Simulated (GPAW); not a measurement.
# SrMg3 (P-6m2) in GPAW: reference runs

Reference runs on SrMg3: the cell as given.

All numbers are computed with GPAW 26.7.0; they aren't measurements. Logs are shortened: lines on timing, memory, paths and dates and some standing lists are left out, and cuts for length are marked. The log counts tension as positive stress, the text compression.

### Step 1. The crystal as given

Symmetry: P-6m2, No. 187, hexagonal system. The conventional cell has a = 3.569 Å, b = 3.569 Å, c = 10.942 Å, α = 90.00°, β = 90.00°, γ = 120.00°. Sr (site symmetry -6m2) has 6 Sr at 3.57 Å and 6 Mg at 3.62 Å as nearest neighbours. Mg (site symmetry 3m) is surrounded by 9 Mg at 3.24 to 3.57 Å and 3 Sr at 3.62 Å. Mg (site symmetry -6m2) is surrounded by 12 Mg at 3.24 to 3.57 Å.

The cell comes from a database or a generator and needn't be the stable form of this composition.

### Step 2. Single point, PBE

Contents of run.py:

```python
from ase import Atoms
from ase.dft.bandgap import bandgap
from ase.io import write
from ase.units import GPa
from gpaw import GPAW, PW

atoms = Atoms(['Sr', 'Mg', 'Mg', 'Mg'],
              cell=[[3.5686817661, 0.0, 0.0],
                    [-1.7843408831, 3.0905690675, 0.0],
                    [0.0, 0.0, 10.942393]],
              scaled_positions=[[0.6666666667, 0.3333333333, 0.5],
                                [0.0, 0.0, 0.77182],
                                [0.0, 0.0, 0.22818],
                                [0.6666666667, 0.3333333333, 0.0]],
              pbc=True)

calc = GPAW(mode=PW(800),
            xc='PBE',
            kpts={'size': (9, 9, 3), 'gamma': True},
            occupations={'name': 'fermi-dirac', 'width': 0.05},
            nbands=33,
            convergence={'density': 1e-05, 'energy': 1e-05},
            maxiter=150,
            txt='gpaw.txt')
atoms.calc = calc
energy = atoms.get_potential_energy()
forces = atoms.get_forces()
stress = atoms.get_stress()
calc.write('gs.gpw')
write('result.traj', atoms)
print(f'Energy: {energy:.6f} eV')
print('Forces (eV/A):')
print(forces.round(4))
print('Stress (GPa):', (stress / GPa).round(3))
print('Fermi level:', round(calc.get_fermi_level(), 4), 'eV')
print(f'Gap: {bandgap(calc)[0]:.4f} eV, direct: {bandgap(calc, direct=True)[0]:.4f} eV')
```

Potentials or basis: GPAW PAW data sets (gpaw-data 1.2.1), pw.

The run is started by

```sh
> OMP_NUM_THREADS=1 python run.py
```

gpaw.txt:

```text
__  _  _
 | _ |_)|_||  |
 |__||  | ||/\| - 26.7.0

Input parameters:
  mode=PW(ecut=800.0),
  convergence={'density': 1e-05, 'energy': 1e-05},
  kpts=MonkhorstPack(size=(9, 9, 3), gamma=True),
  maxiter=150,
  nbands=33,
  occupations=Occupations(name='fermi-dirac', width=0.05),
  xc=XC(name='PBE')

Diagonalizing LCAO Hamiltonian
Converting LCAO to pw mode

       Mg

            Sr

       Mg

            Mg

Atoms  # Å, Bohr magnetons
|   | symbol |        x |        y |        z |    initial magnetic moments |
|---|--------|----------|----------|----------|-----------------------------|
| 0 |     Sr | 1.784341 | 1.030190 | 5.471196 | ( 0.0000,  0.0000,  0.0000) |
| 1 |     Mg | 0.000000 | 0.000000 | 8.445558 | ( 0.0000,  0.0000,  0.0000) |
| 2 |     Mg | 0.000000 | 0.000000 | 2.496835 | ( 0.0000,  0.0000,  0.0000) |
| 3 |     Mg | 1.784341 | 1.030190 | 0.000000 | ( 0.0000,  0.0000,  0.0000) |

Unit cell  # Å
| periodic |         x |        y |         z |   lengths |     angles |
|----------|-----------|----------|-----------|-----------|------------|
|      yes |  3.568682 | 0.000000 |  0.000000 |  3.568682 |  90.000000 |
|      yes | -1.784341 | 3.090569 |  0.000000 |  3.568682 |  90.000000 |
|      yes |  0.000000 | 0.000000 | 10.942393 | 10.942393 | 120.000000 |

Number of symmetries: 12
Symmetry operations  # r_c * U_cc + t_c -> r_c
|    | kind |            matrix            |
|----|------|------------------------------|
|  0 |  σ   |  1, 1, 0,  0,-1, 0,  0, 0, 1 |
|  1 |  C2  |  1, 1, 0,  0,-1, 0,  0, 0,-1 |
|  2 |  E   |  1, 0, 0,  0, 1, 0,  0, 0, 1 |
|  3 |  σ   |  1, 0, 0,  0, 1, 0,  0, 0,-1 |
|  4 |  C3  |  0, 1, 0, -1,-1, 0,  0, 0, 1 |
|  5 |  S3  |  0, 1, 0, -1,-1, 0,  0, 0,-1 |
|  6 |  σ   |  0,-1, 0, -1, 0, 0,  0, 0, 1 |
|  7 |  C2  |  0,-1, 0, -1, 0, 0,  0, 0,-1 |
|  8 |  σ   | -1, 0, 0,  1, 1, 0,  0, 0, 1 |
|  9 |  C2  | -1, 0, 0,  1, 1, 0,  0, 0,-1 |
| 10 |  C3  | -1,-1, 0,  1, 0, 0,  0, 0, 1 |
| 11 |  S3  | -1,-1, 0,  1, 0, 0,  0, 0,-1 |

BZ-sampling:
  Number of BZ points: 243
  Number of IBZ points: 24

  Monkhorst-Pack size: [9, 9, 3]
  Monkhorst-Pack shift: [0, 0, 0]

K-points  # in reciprocal-cell coordinates
|     |                                coordinates |     weight |
|-----|--------------------------------------------|------------|
|   0 | (  0.00000000,   0.00000000,   0.00000000) | 0.00411523 |
|   1 | (  0.00000000,   0.00000000,   0.33333333) | 0.00823045 |
|   2 | (  0.11111111,   0.00000000,   0.00000000) | 0.02469136 |
|   3 | (  0.11111111,   0.00000000,   0.33333333) | 0.04938272 |
|   4 | (  0.22222222,  -0.11111111,   0.00000000) | 0.02469136 |
|   5 | (  0.22222222,  -0.11111111,   0.33333333) | 0.04938272 |
|   6 | (  0.22222222,   0.00000000,   0.00000000) | 0.02469136 |
|   7 | (  0.22222222,   0.00000000,   0.33333333) | 0.04938272 |
|   8 | (  0.33333333,  -0.11111111,   0.00000000) | 0.04938272 |
|   9 | (  0.33333333,  -0.11111111,   0.33333333) | 0.09876543 |
| ... |                                            |            |
|  23 | (  0.44444444,   0.44444444,   0.33333333) | 0.04938272 |

Plane wave coefficients: 6229
Cutoff: 800.0 eV

Spin-components: 1 (collinear spins)
Bands:           33
Projectors:      20
Spin-degeneracy: 2
Datatype:        complex128

Parallelization:
  kpt:    1
  domain: 1
  band:   1

Density:
  Valence electrons: 40.0
  Components: 1
  Grid points: [24 24 72]
  Charge: 0.0  # |e|

Potential:
  Grid points: [24 24 72]

species:
  Sr:
    name:    Strontium
    Z:       38.0
    valence: 10
    core:    28
    charge:  0.0  # [|e|]
    compensation charges:
      type: gauss
      rc: 0.40  # [Å]
      lmax: 2
    cutoffs:
      filter: 2.39  # [Å]
      core: 1.85  # [Å]
    projectors
    | kind |    occ | energy [eV] | rcut [Å] |
    |------|--------|-------------|----------|
    |   4s |  2.000 |     -40.883 |    1.291 |
    |   5s |  2.000 |      -3.525 |    1.291 |
    |   4p |  6.000 |     -22.826 |    1.291 |
    |    p |        |       4.386 |    1.291 |
    |    d |        |       0.000 |    1.254 |

    Using partial waves for Sr as LCAO basis

  Mg:
    name:    Magnesium
    Z:       12.0
    valence: 10
    core:    2
    charge:  0.0  # [|e|]
    compensation charges:
      type: gauss
      rc: 0.33  # [Å]
      lmax: 2
    cutoffs:
      filter: 1.86  # [Å]
      core: 0.54  # [Å]
    projectors
    | kind |    occ | energy [eV] | rcut [Å] |
    |------|--------|-------------|----------|
    |   2s |  2.000 |     -79.840 |    1.090 |
    |   3s |  2.000 |      -4.705 |    1.090 |
    |   2p |  6.000 |     -46.613 |    1.085 |
    |   3p |  0.000 |      -1.330 |    1.085 |
    |    d |        |       0.000 |    1.037 |

    Using partial waves for Mg as LCAO basis

Reference energy: -102845.704674  # eV

eigensolver:
  PPCG
  Converge bands: occupied
  niter=2

density mixing:
  MSR1-Mixer
  Pratt-step length: 0.05
  Maximum mixing coefficient: 0.75
  Old densities: 10
  SVD Regularization: 0.005
  Good broyden scale: 1.0
  Trust region scale: 1.0
  Backstep threshold: 4.0
  History deletion threshold: 6.0
  Fourier metric: weight=20.0, sigma=0.015

occupation numbers:
  Fermi-Dirac:
    width: 0.0500  # eV

poisson solver:
  ecut: 6400.0  # eV

xc functional:
  name: PBE with 2 nearest neighbor stencil

convergence criteria:
- Maximum integral of absolute [dens]ity change: 1e-05 electrons / valence electron
- Maximum [total energy] change in last 3 cyles: 1e-05 eV / valence electron
- Maximum integral of absolute [eigenst]ate change: 4e-08 eV^2 / valence electron
maximum number of iterations: 150

SCF iterations
|iter     | |      energy | eigst |  dens |
|---------|-|-------------|-------|-------|
|iter:   1| |   -5.905744 | +0.45 |       |
|iter:   2| |   -5.908996 | -1.38 | -1.50 |
|iter:   3| |   -5.869711 | -2.42 | -1.55 |
|iter:   4| |   -5.860411 | -2.37 | -1.78 |
|iter:   5| |   -5.865038 | -3.54 | -2.35 |
|iter:   6| |   -5.861595 | -4.60 | -2.50 |
|iter:   7| |   -5.861625 | -5.26 | -3.00 |
|iter:   8| |   -5.861625c| -6.40 | -3.94 |
|iter:   9| |   -5.861624c| -7.13 | -4.36 |
|iter:  10| |   -5.861625c| -8.24c| -5.25c|

Converged in 10 steps
Energy contributions relative to reference atoms: (reference = -102845.704674)

Energy contributions:
  Kinetic:          -5.671951
  Coulomb:          11.270642
  Zero:             -0.267649
  External:          0.000000
  Xc:              -11.179697
  Entropy:          -0.025942
  Spinorbit:         0.000000
  ----------------------------
  Free energy:      -5.874596
  Extrapolated:     -5.861625

dipole moment: (-0.903320, -11.364276, -15.776685)  # |e|*Ang

Fermi level: 3.496
Eigenvalues  # (at kpt = [0.000, 0.000, 0.000])
| band index |      eig [eV] | occ [0-2] |
|------------|---------------|-----------|
|          0 |       -72.802 |     2.000 |
|        ... |               |           |
|         13 |       -14.388 |     2.000 |
|         14 |       -14.068 |     2.000 |
|         15 |       -14.068 |     2.000 |
|         16 |        -2.318 |     2.000 |
|         17 |        -0.954 |     2.000 |
|         18 |        -0.225 |     2.000 |
|         19 |         2.662 |     2.000 |
|         20 |         3.100 |     1.999 |
|         21 |         6.492 |     0.000 |
|         22 |         6.659 |     0.000 |
|         23 |         6.659 |     0.000 |
|         24 |         9.035 |     0.000 |
|         25 |         9.035 |     0.000 |
|         26 |         9.242 |     0.000 |
|         27 |        11.917 |     0.000 |
|         28 |        11.917 |     0.000 |
|        ... |               |           |
|         32 |        12.519 |     0.000 |

No gap
No difference between direct/indirect transitions

Forces  # eV/Ang
|        x |        y |        z |
|----------|----------|----------|
| -0.00000 | -0.00000 |  0.00000 |  # Sr   0
| -0.00000 |  0.00000 |  0.07634 |  # Mg   1
| -0.00000 |  0.00000 | -0.07634 |  # Mg   2
| -0.00000 |  0.00000 |  0.00000 |  # Mg   3

Stress tensor  # eV/Ang^3
|         x |         y |        z |
|-----------|-----------|----------|
| -0.002113 | -0.000000 | 0.000000 |
| -0.000000 | -0.002113 | 0.000000 |
|  0.000000 |  0.000000 | 0.002396 |

# Writing to gs.gpw (mode='')
```

Run time: 87 s. Hardware: 1 thread of Arm Neoverse V1, shared host; peak memory 0.31 GiB.

Results:

```yaml
Free_energy: -5.8746 eV
Pressure: 0.1 GPa
Largest_force: 0.076 eV/Å
Band_gap_on_the_k_mesh: none (metal or under the smearing width)
```

Forces on the atoms (eV/Å):
```
Sr   0.000  0.000  0.000
Mg   0.000  0.000  0.076
Mg   0.000  0.000 -0.076
Mg   0.000  0.000  0.000
```

Levels at points of the mesh, in eV from the Fermi level:
```
           k point  band 17  band 18  band 19  band 20  band 21  band 22  band 23  band 24
(0.00, 0.00, 0.00)    -5.81    -4.45    -3.72    -0.83    -0.40     3.00     3.16     3.16
```
